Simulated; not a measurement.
# C4H13FHfN2Se: a spread of methods and bases

Aim: run C4H13FHfN2Se under a spread of inputs, and see what each costs and gives.

Method: the settings change from run to run; program: unnamed code, Gaussian basis.

### 1 The relaxed structure

The geometry comes from an earlier relaxation with PBE0-D4 in a triple-zeta def2 set; it is a stationary point, not always the lowest conformer. Hf takes a core potential in def2 sets; no spin-orbit term is included.

SMILES `C[N](C)[Hf]([F])([SeH])[N](C)C`, 22 atoms, charge 0, spin multiplicity 1.

Atoms are counted from 1 here; the program's logs count them from 0.

Bond lengths: C1–N2 1.448 Å, C1–H10 1.099 Å, C1–H11 1.097 Å, C1–H12 1.098 Å, N2–C3 1.440 Å, N2–Hf4 2.014 Å, C3–H13 1.099 Å, C3–H14 1.092 Å, C3–H15 1.099 Å, Hf4–F5 1.922 Å, Hf4–Se6 2.615 Å, Hf4–N7 2.017 Å, Se6–H16 1.473 Å, N7–C8 1.445 Å, N7–C9 1.443 Å, C8–H17 1.099 Å, C8–H18 1.095 Å, C8–H19 1.099 Å and more. Angles: N2–C1–H10 111.7°, N2–C1–H11 111.2°, N2–C1–H12 111.5°, H10–C1–H11 107.2°, H10–C1–H12 108.0°, H11–C1–H12 107.0°, C1–N2–C3 112.7°, C1–N2–Hf4 116.0°, C3–N2–Hf4 131.2°, N2–C3–H13 111.4°, N2–C3–H14 110.8°, N2–C3–H15 111.3°, H13–C3–H14 107.7°, H13–C3–H15 107.4°, H14–C3–H15 107.9°, N2–Hf4–F5 111.5°, N2–Hf4–Se6 101.7°, N2–Hf4–N7 109.3° and more.

### 2 B2PLYP/def2-TZVP

Set apart from the defaults: relativity set to scalar.

in.yaml

```yaml
crystal:
  periodic: [false, false, false]
  atoms:
    - {symbol: C, position_ang: [0.695098, -1.353324, -2.588153]}
    - {symbol: N, position_ang: [0.509029, -1.047536, -1.185546]}
    - {symbol: C, position_ang: [1.165063, -1.992010, -0.318148]}
    - {symbol: Hf, position_ang: [-0.554204, 0.613071, -0.777429]}
    - {symbol: F, position_ang: [-0.092176, 2.054795, -1.960822]}
    - {symbol: Se, position_ang: [-3.008740, -0.243928, -1.061020]}
    - {symbol: N, position_ang: [-0.251800, 1.143307, 1.144506]}
    - {symbol: C, position_ang: [-0.646592, 0.253696, 2.212508]}
    - {symbol: C, position_ang: [0.320471, 2.378453, 1.623476]}
    - {symbol: H, position_ang: [1.757705, -1.352441, -2.866787]}
    - {symbol: H, position_ang: [0.191531, -0.615107, -3.224675]}
    - {symbol: H, position_ang: [0.278144, -2.336441, -2.843824]}
    - {symbol: H, position_ang: [2.248380, -2.020826, -0.501572]}
    - {symbol: H, position_ang: [1.012900, -1.727326, 0.730295]}
    - {symbol: H, position_ang: [0.778731, -3.009358, -0.469755]}
    - {symbol: H, position_ang: [-3.555190, 1.074750, -0.699200]}
    - {symbol: H, position_ang: [0.214331, -0.054036, 2.822936]}
    - {symbol: H, position_ang: [-1.119157, -0.651143, 1.815450]}
    - {symbol: H, position_ang: [-1.378681, 0.728503, 2.880060]}
    - {symbol: H, position_ang: [1.225161, 2.197903, 2.220554]}
    - {symbol: H, position_ang: [-0.387582, 2.930065, 2.257626]}
    - {symbol: H, position_ang: [0.597576, 3.028923, 0.789511]}
basis:
  gaussian: {orbitals: def2-TZVP}
hamiltonian: {xc: {name: B2PLYP}, pseudopotentials: {relativity: scalar}}
output: {forces: true}
```

On the command line:

```sh
dft run in.yaml --threads 4 --pin off --events-out ev --progress --plain --max-ram 66560MiB --backend cuda --devices 0, --max-vram 37GiB
```

The program printed (excerpt; [...] marks lines left out):

```text
Functional definition: B2PLYP
  name "B2PLYP"
  cite "Grimme, J. Chem. Phys. 124, 034108 (2006) doi:10.1063/1.2148954"
  cite "Becke, Phys. Rev. A 38, 3098 (1988) doi:10.1103/PhysRevA.38.3098"
  cite "Lee, Yang & Parr, Phys. Rev. B 37, 785 (1988) doi:10.1103/PhysRevB.37.785"
[...]
2725 factors; integrals over basis functions are off by at most 1.3e-3 eV
[...]
mean field -77287.51512473 eV, -2840.2637934743 hartree, gradient 3.5e-6 eV, S^2 0.000000; 0 other end points of the search recorded, 0 dependent functions left out
16 core orbitals not correlated: weight in the atoms' cores, before any rotation towards them, 1.000 or more for the frozen orbitals, at most 0.000 for the correlated occupied ones
reference -77287.51537700 eV, -2840.2638027452 hartree; 37, 37 occupied and 330, 330 virtual orbitals, 2725 factors
second order -63.44654725 eV of doubles, -0.00000000 eV of singles
[...]
Total energy: -77304.64594476 eV, -2840.8933394988 hartree
Relativity: scalar
Atom 0 at     0.695098    -1.353324    -2.588153 Å, force     0.052145    -0.091053    -0.402495 eV/Å
Atom 1 at     0.509029    -1.047536    -1.185546 Å, force    -0.011996     0.026048     0.061569 eV/Å
Atom 2 at     1.165063    -1.992010    -0.318148 Å, force     0.193831    -0.266919     0.229427 eV/Å
Atom 3 at    -0.554204     0.613071    -0.777429 Å, force    -0.253565    -0.043526    -0.031799 eV/Å
[...]
Atom 6 at    -0.251800     1.143307     1.144506 Å, force     0.009713     0.008695    -0.070960 eV/Å
Atom 7 at    -0.646592     0.253696     2.212508 Å, force    -0.117324    -0.247607     0.304834 eV/Å
Atom 8 at     0.320471     2.378453     1.623476 Å, force     0.163381     0.348819     0.146123 eV/Å
Atom 9 at     1.757705    -1.352441    -2.866787 Å, force    -0.060375    -0.004450     0.021332 eV/Å
Atom 10 at     0.191531    -0.615107    -3.224675 Å, force     0.036993    -0.048698     0.041982 eV/Å
Atom 11 at     0.278144    -2.336441    -2.843824 Å, force     0.029237     0.052861     0.018390 eV/Å
Atom 12 at     2.248380    -2.020826    -0.501572 Å, force    -0.061886     0.000584     0.008038 eV/Å
Atom 13 at     1.012900    -1.727326     0.730295 Å, force     0.012882    -0.022603    -0.069637 eV/Å
Atom 14 at     0.778731    -3.009358    -0.469755 Å, force     0.023569     0.057620     0.005063 eV/Å
Atom 15 at    -3.555190     1.074750    -0.699200 Å, force     0.049748    -0.132286    -0.039517 eV/Å
Atom 16 at     0.214331    -0.054036     2.822936 Å, force    -0.049591     0.023552    -0.035215 eV/Å
Atom 17 at    -1.119157    -0.651143     1.815450 Å, force     0.041470     0.063225     0.040231 eV/Å
Atom 18 at    -1.378681     0.728503     2.880060 Å, force     0.046699    -0.020072    -0.035875 eV/Å
Atom 19 at     1.225161     2.197903     2.220554 Å, force    -0.054695     0.008907    -0.031883 eV/Å
Atom 20 at    -0.387582     2.930065     2.257626 Å, force     0.041120    -0.036263    -0.035673 eV/Å
Atom 21 at     0.597576     3.028923     0.789511 Å, force    -0.017270    -0.041494     0.053901 eV/Å
Dipole moment:     0.526513    -0.127361     0.424104 e Å
```

Run time: 21 s. Hardware: 1 × H100 (card shared with other runs) with 4 threads, shared host; peak host memory 2.6 GiB.

Largest force 0.416 eV/Å, dipole 3.30 D.

### 3 r2SCAN0/def2-mTZVP

Set apart from the defaults: multiplicity 3, restricted open-shell orbitals, atoms shaken by 0.03 Å, D3(BJ) dispersion.

in.yaml

```yaml
crystal:
  periodic: [false, false, false]
  atoms:
    - {symbol: C, position_ang: [0.740219, -1.291968, -2.602179]}
    - {symbol: N, position_ang: [0.541178, -1.100163, -1.210784]}
    - {symbol: C, position_ang: [1.184976, -2.028299, -0.325467]}
    - {symbol: Hf, position_ang: [-0.518508, 0.627122, -0.795372]}
    - {symbol: F, position_ang: [-0.069082, 2.057056, -1.971794]}
    - {symbol: Se, position_ang: [-2.999305, -0.280004, -1.045461]}
    - {symbol: N, position_ang: [-0.248709, 1.160588, 1.150618]}
    - {symbol: C, position_ang: [-0.612240, 0.267413, 2.185303]}
    - {symbol: C, position_ang: [0.356201, 2.391252, 1.613812]}
    - {symbol: H, position_ang: [1.773203, -1.328463, -2.794559]}
    - {symbol: H, position_ang: [0.202634, -0.645351, -3.276308]}
    - {symbol: H, position_ang: [0.261031, -2.382270, -2.855509]}
    - {symbol: H, position_ang: [2.248359, -2.008194, -0.426653]}
    - {symbol: H, position_ang: [0.961004, -1.761925, 0.672099]}
    - {symbol: H, position_ang: [0.775440, -3.024413, -0.511592]}
    - {symbol: H, position_ang: [-3.575530, 1.069386, -0.747786]}
    - {symbol: H, position_ang: [0.203557, -0.010997, 2.799283]}
    - {symbol: H, position_ang: [-1.153240, -0.703920, 1.853100]}
    - {symbol: H, position_ang: [-1.366813, 0.714471, 2.933297]}
    - {symbol: H, position_ang: [1.209004, 2.204639, 2.235708]}
    - {symbol: H, position_ang: [-0.324645, 2.896999, 2.265272]}
    - {symbol: H, position_ang: [0.540255, 3.008727, 0.752542]}
basis:
  gaussian: {orbitals: def2-mTZVP}
magnetization: {spin_polarized: false, initial_magnetization: 2}
hamiltonian: {xc: {name: r2SCAN0}, dispersion: d3bj}
```

On the command line:

```sh
dft run in.yaml --threads 4 --pin off --events-out ev --progress --plain --max-ram 66560MiB --backend cpu
```

The program printed (excerpt; [...] marks lines left out):

```text
Warning: the engine holds no damping parameters fitted to this dispersion correction and functional, so the run takes those fitted to r2scan0 beside the three-body term, which d3bj leaves out (hamiltonian.dispersion, under Limitations)
Functional definition: r2SCAN0
  name "r2SCAN0"
  cite "Bursch, Neugebauer, Ehlert & Grimme, J. Chem. Phys. 156, 134105 (2022) doi:10.1063/5.0086040"
  cite "Furness, Kaplan, Ning, Perdew & Sun, J. Phys. Chem. Lett. 11, 8208 (2020) doi:10.1021/acs.jpclett.0c02405"
  cite "Furness, Kaplan, Ning, Perdew & Sun, J. Phys. Chem. Lett. 11, 9248 (2020) doi:10.1021/acs.jpclett.0c03077"
  parent r2scan
[...]
2362 factors; integrals over basis functions are off by at most 1.2e-3 eV
[...]
mean field -76708.63787046 eV, -2818.9904467573 hartree, gradient 1.7e-5 eV, S^2 2.000000; 9 other end points of the search recorded, 0 dependent functions left out
reference -76708.63788765 eV, -2818.9904473890 hartree; 54, 52 occupied and 190, 192 virtual orbitals, 2362 factors
Total energy: -76708.86476527 eV, -2818.9987849875 hartree
```

It took 2.4 min on 4 threads, shared host; peak memory 1.6 GiB.

### 4 revPBE/def2-TZVP

This run has multiplicity 3, restricted open-shell orbitals, atoms shaken by 0.15 Å, D3(BJ) dispersion.

in.yaml

```yaml
crystal:
  periodic: [false, false, false]
  atoms:
    - {symbol: C, position_ang: [0.541367, -1.464291, -2.118882]}
    - {symbol: N, position_ang: [0.378315, -0.799247, -1.189458]}
    - {symbol: C, position_ang: [1.116956, -2.004785, -0.566211]}
    - {symbol: Hf, position_ang: [-0.685230, 0.599726, -0.932295]}
    - {symbol: F, position_ang: [-0.032071, 2.157365, -2.016810]}
    - {symbol: Se, position_ang: [-3.041497, -0.312727, -0.918548]}
    - {symbol: N, position_ang: [-0.208141, 1.237411, 1.206042]}
    - {symbol: C, position_ang: [-0.486968, 0.611138, 2.106339]}
    - {symbol: C, position_ang: [0.438906, 2.095547, 1.479420]}
    - {symbol: H, position_ang: [1.699487, -1.601764, -3.017988]}
    - {symbol: H, position_ang: [0.087045, -0.715898, -2.960915]}
    - {symbol: H, position_ang: [0.430757, -2.052437, -3.105532]}
    - {symbol: H, position_ang: [2.524740, -1.658093, -0.425637]}
    - {symbol: H, position_ang: [1.065732, -1.710931, 0.851502]}
    - {symbol: H, position_ang: [0.730777, -2.974934, -0.407510]}
    - {symbol: H, position_ang: [-3.456259, 1.165140, -0.527995]}
    - {symbol: H, position_ang: [0.074487, -0.311828, 2.733420]}
    - {symbol: H, position_ang: [-0.967416, -0.395668, 1.772431]}
    - {symbol: H, position_ang: [-1.473250, 0.609244, 3.355798]}
    - {symbol: H, position_ang: [0.958782, 2.102543, 2.147156]}
    - {symbol: H, position_ang: [-0.427165, 2.796871, 2.306536]}
    - {symbol: H, position_ang: [0.644036, 2.701982, 0.899290]}
basis:
  gaussian: {orbitals: def2-TZVP}
magnetization: {spin_polarized: false, initial_magnetization: 2}
hamiltonian: {xc: {name: revPBE}, dispersion: d3bj}
output: {forces: true}
```

On the command line:

```sh
dft run in.yaml --threads 4 --pin off --events-out ev --progress --plain --max-ram 66560MiB --backend cuda --devices 0, --max-vram 37GiB
```

The program printed (excerpt; [...] marks lines left out):

```text
Functional definition: revPBE
  name "revPBE"
  cite "Zhang & Yang, Phys. Rev. Lett. 80, 890 (1998) doi:10.1103/PhysRevLett.80.890"
  cite "Perdew, Burke & Ernzerhof, Phys. Rev. Lett. 77, 3865 (1996) doi:10.1103/PhysRevLett.77.3865"
[...]
2490 factors; their error is unknown
[...]
mean field -76686.63395518 eV, -2818.1818177856 hartree, gradient 1.9e-5 eV, S^2 2.000000; 8 other end points of the search recorded, 0 dependent functions left out
[...]
reference -76686.63403208 eV, -2818.1818206113 hartree; 54, 52 occupied and 329, 331 virtual orbitals, 2490 factors
Total energy: -76688.14474306 eV, -2818.2373382159 hartree
Atom 0 at     0.541367    -1.464291    -2.118882 Å, force     3.599001    -7.715688   -20.480324 eV/Å
Atom 1 at     0.378315    -0.799247    -1.189458 Å, force     2.472483     0.725513    12.932453 eV/Å
[...]
Atom 12 at     2.524740    -1.658093    -0.425637 Å, force    -3.451780    -1.559650    -0.932520 eV/Å
Atom 13 at     1.065732    -1.710931     0.851502 Å, force    -0.147361    -0.438157    -2.075016 eV/Å
Atom 14 at     0.730777    -2.974934    -0.407510 Å, force    -0.564962    -1.558188    -0.426489 eV/Å
Atom 15 at    -3.456259     1.165140    -0.527995 Å, force     0.422775    -1.318378    -0.353169 eV/Å
Atom 16 at     0.074487    -0.311828     2.733420 Å, force     1.051205     2.901268    -0.655003 eV/Å
Atom 17 at    -0.967416    -0.395668     1.772431 Å, force    -1.097503     0.797110    -0.191055 eV/Å
Atom 18 at    -1.473250     0.609244     3.355798 Å, force     1.619842     1.498307    -2.528409 eV/Å
Atom 19 at     0.958782     2.102543     2.147156 Å, force    11.618209    -0.708498    13.610928 eV/Å
Atom 20 at    -0.427165     2.796871     2.306536 Å, force     1.167796     0.574592    -0.902446 eV/Å
Atom 21 at     0.644036     2.701982     0.899290 Å, force     4.048944    10.798075   -10.548285 eV/Å
Dipole moment:     0.266829    -0.311750     0.272877 e Å
```

Run time: 37 s. Hardware: 1 × H100 (card shared with other runs) with 4 threads, shared host; peak host memory 1.2 GiB.

Largest force 29.513 eV/Å, dipole 2.37 D.

### 5 MP2/def2-TZVP

Set apart from the defaults: charge -1, multiplicity 2, atoms shaken by 0.03 Å, high accuracy.

in.yaml

```yaml
crystal:
  periodic: [false, false, false]
  atoms:
    - {symbol: C, position_ang: [0.699476, -1.342124, -2.581617]}
    - {symbol: N, position_ang: [0.495206, -1.065099, -1.207532]}
    - {symbol: C, position_ang: [1.157032, -1.978375, -0.327183]}
    - {symbol: Hf, position_ang: [-0.557806, 0.631751, -0.745951]}
    - {symbol: F, position_ang: [-0.097413, 2.078264, -1.887303]}
    - {symbol: Se, position_ang: [-3.033845, -0.231611, -1.080363]}
    - {symbol: N, position_ang: [-0.242973, 1.180539, 1.177383]}
    - {symbol: C, position_ang: [-0.616139, 0.229963, 2.225937]}
    - {symbol: C, position_ang: [0.349131, 2.356976, 1.648444]}
    - {symbol: H, position_ang: [1.768616, -1.353479, -2.843801]}
    - {symbol: H, position_ang: [0.205204, -0.641125, -3.242269]}
    - {symbol: H, position_ang: [0.295778, -2.385716, -2.827747]}
    - {symbol: H, position_ang: [2.202060, -2.013881, -0.526436]}
    - {symbol: H, position_ang: [0.995436, -1.696121, 0.713596]}
    - {symbol: H, position_ang: [0.783867, -3.023639, -0.435316]}
    - {symbol: H, position_ang: [-3.549201, 1.091463, -0.713507]}
    - {symbol: H, position_ang: [0.239928, 0.007051, 2.855875]}
    - {symbol: H, position_ang: [-1.028722, -0.634245, 1.859752]}
    - {symbol: H, position_ang: [-1.445719, 0.739523, 2.901470]}
    - {symbol: H, position_ang: [1.203323, 2.216785, 2.234852]}
    - {symbol: H, position_ang: [-0.375304, 2.926647, 2.259989]}
    - {symbol: H, position_ang: [0.594589, 3.021746, 0.787011]}
basis:
  gaussian: {orbitals: def2-TZVP}
total_charge: -1
magnetization: {spin_polarized: true, initial_magnetization: 1}
hamiltonian: {xc: {name: HF}}
correlation: {method: mp2}
accuracy: high
output: {forces: true}
```

Launched as before.

The program printed (excerpt; [...] marks lines left out):

```text
Functional definition: HF
  name "HF"
  cite "Fock, Z. Phys. 61, 126 (1930) doi:10.1007/BF01340294"
  parent pbe
[...]
7200 factors; integrals over basis functions are off by at most 2.9e-6 eV
[...]
mean field -76598.84769677 eV, -2814.9557322924 hartree, gradient 3.0e-8 eV, S^2 0.758501; 13 other end points of the search recorded, 0 dependent functions left out
16 core orbitals not correlated: weight in the atoms' cores, before any rotation towards them, 1.000 or more for the frozen orbitals, at most 0.000 for the correlated occupied ones
reference -76598.84769677 eV, -2814.9557322924 hartree; 38, 37 occupied and 329, 330 virtual orbitals, 7200 factors
second order -52.52457846 eV of doubles, -0.00000000 eV of singles
[...]
Total energy: -76651.37227523 eV, -2816.8859749484 hartree
Atom 0 at     0.699476    -1.342124    -2.581617 Å, force    -0.120277    -2.144163    -0.091715 eV/Å
[...]
Atom 12 at     2.202060    -2.013881    -0.526436 Å, force     1.482805    -0.084914    -0.100615 eV/Å
Atom 13 at     0.995436    -1.696121     0.713596 Å, force     0.100927     0.092272     0.067717 eV/Å
Atom 14 at     0.783867    -3.023639    -0.435316 Å, force     0.020554     0.198982    -0.014567 eV/Å
Atom 15 at    -3.549201     1.091463    -0.713507 Å, force    -0.292274    -0.390262    -0.039703 eV/Å
Atom 16 at     0.239928     0.007051     2.855875 Å, force     0.330080    -0.224805     0.368101 eV/Å
Atom 17 at    -1.028722    -0.634245     1.859752 Å, force    -1.019053    -2.215843    -1.104200 eV/Å
Atom 18 at    -1.445719     0.739523     2.901470 Å, force     1.386588    -0.986467    -0.905815 eV/Å
Atom 19 at     1.203323     2.216785     2.234852 Å, force     1.769359    -0.370164     1.070466 eV/Å
Atom 20 at    -0.375304     2.926647     2.259989 Å, force     0.114551     0.119304     0.140624 eV/Å
Atom 21 at     0.594589     3.021746     0.787011 Å, force     0.037720    -0.367927     0.566582 eV/Å
Dipole moment:     0.667633    -0.016892     0.373827 e Å
```

Wall time 52 s (1 × H100 (card shared with other runs) with 4 threads, shared host); peak host memory 5.1 GiB.

Largest force 4.588 eV/Å, ⟨S²⟩ 0.759.

### 6 wB97/def2-TZVP

Set apart from the defaults: charge +1, multiplicity 2, restricted open-shell orbitals, relativity set to none, high accuracy.

in.yaml

```yaml
crystal:
  periodic: [false, false, false]
  atoms:
    - {symbol: C, position_ang: [0.695098, -1.353324, -2.588153]}
    - {symbol: N, position_ang: [0.509029, -1.047536, -1.185546]}
    - {symbol: C, position_ang: [1.165063, -1.992010, -0.318148]}
    - {symbol: Hf, position_ang: [-0.554204, 0.613071, -0.777429]}
    - {symbol: F, position_ang: [-0.092176, 2.054795, -1.960822]}
    - {symbol: Se, position_ang: [-3.008740, -0.243928, -1.061020]}
    - {symbol: N, position_ang: [-0.251800, 1.143307, 1.144506]}
    - {symbol: C, position_ang: [-0.646592, 0.253696, 2.212508]}
    - {symbol: C, position_ang: [0.320471, 2.378453, 1.623476]}
    - {symbol: H, position_ang: [1.757705, -1.352441, -2.866787]}
    - {symbol: H, position_ang: [0.191531, -0.615107, -3.224675]}
    - {symbol: H, position_ang: [0.278144, -2.336441, -2.843824]}
    - {symbol: H, position_ang: [2.248380, -2.020826, -0.501572]}
    - {symbol: H, position_ang: [1.012900, -1.727326, 0.730295]}
    - {symbol: H, position_ang: [0.778731, -3.009358, -0.469755]}
    - {symbol: H, position_ang: [-3.555190, 1.074750, -0.699200]}
    - {symbol: H, position_ang: [0.214331, -0.054036, 2.822936]}
    - {symbol: H, position_ang: [-1.119157, -0.651143, 1.815450]}
    - {symbol: H, position_ang: [-1.378681, 0.728503, 2.880060]}
    - {symbol: H, position_ang: [1.225161, 2.197903, 2.220554]}
    - {symbol: H, position_ang: [-0.387582, 2.930065, 2.257626]}
    - {symbol: H, position_ang: [0.597576, 3.028923, 0.789511]}
basis:
  gaussian: {orbitals: def2-TZVP}
total_charge: 1
magnetization: {spin_polarized: false, initial_magnetization: 1}
hamiltonian: {xc: {name: wB97}, pseudopotentials: {relativity: none}}
accuracy: high
output: {forces: true}
```

Launched as before.

The program printed (excerpt; [...] marks lines left out):

```text
Functional definition: wB97
  name "wB97"
  cite "Chai & Head-Gordon, J. Chem. Phys. 128, 084106 (2008) doi:10.1063/1.2834918"
  cite "Becke, J. Chem. Phys. 107, 8554 (1997) doi:10.1063/1.475007"
[...]
  # The coefficients of nought are those of the uniform gas.
[...]
      + integral(e_c_pw_opposite_spin*poly(b97_u_opposite, 1, cos1, cos2, cos3, cos4))
7201 factors; integrals over basis functions are off by at most 2.9e-6 eV
1327 factors; integrals over basis functions are off by at most 1.4e-7 eV
[...]
mean field -76716.80341625 eV, -2819.2905250300 hartree, gradient 3.1e-8 eV, S^2 0.750000; 12 other end points of the search recorded, 0 dependent functions left out
[...]
reference -76716.80341460 eV, -2819.2905249696 hartree; 53, 52 occupied and 330, 331 virtual orbitals, 7201 factors
Total energy: -76716.80341460 eV, -2819.2905249696 hartree
[...]
Atom 12 at     2.248380    -2.020826    -0.501572 Å, force    -0.082117     0.063548     0.001587 eV/Å
Atom 13 at     1.012900    -1.727326     0.730295 Å, force     0.006261    -0.026019     0.162627 eV/Å
Atom 14 at     0.778731    -3.009358    -0.469755 Å, force    -0.010718     0.087994     0.019265 eV/Å
Atom 15 at    -3.555190     1.074750    -0.699200 Å, force     0.028502    -0.076611    -0.151106 eV/Å
Atom 16 at     0.214331    -0.054036     2.822936 Å, force     0.071689     0.261502    -0.077579 eV/Å
Atom 17 at    -1.119157    -0.651143     1.815450 Å, force     0.010902     0.030759    -0.051685 eV/Å
Atom 18 at    -1.378681     0.728503     2.880060 Å, force     0.124301     0.183901    -0.098859 eV/Å
Atom 19 at     1.225161     2.197903     2.220554 Å, force    -0.134306    -0.210133     0.046695 eV/Å
Atom 20 at    -0.387582     2.930065     2.257626 Å, force    -0.070171    -0.251107     0.028695 eV/Å
Atom 21 at     0.597576     3.028923     0.789511 Å, force    -0.021057    -0.045737    -0.040807 eV/Å
Dipole moment:     0.792800     0.282918     1.665730 e Å
```

Run time: 74 s. Hardware: 1 × H100 (card shared with other runs) with 4 threads, shared host; peak host memory 2.9 GiB.

Largest force 5.016 eV/Å.

[end of part 1 of 2]

Hardware used for the timed runs behind this: 4 threads (processor not recorded), plus one NVIDIA H100 GPU for 4 of the runs. Some GPUs were shared with other jobs. The program was a development build.
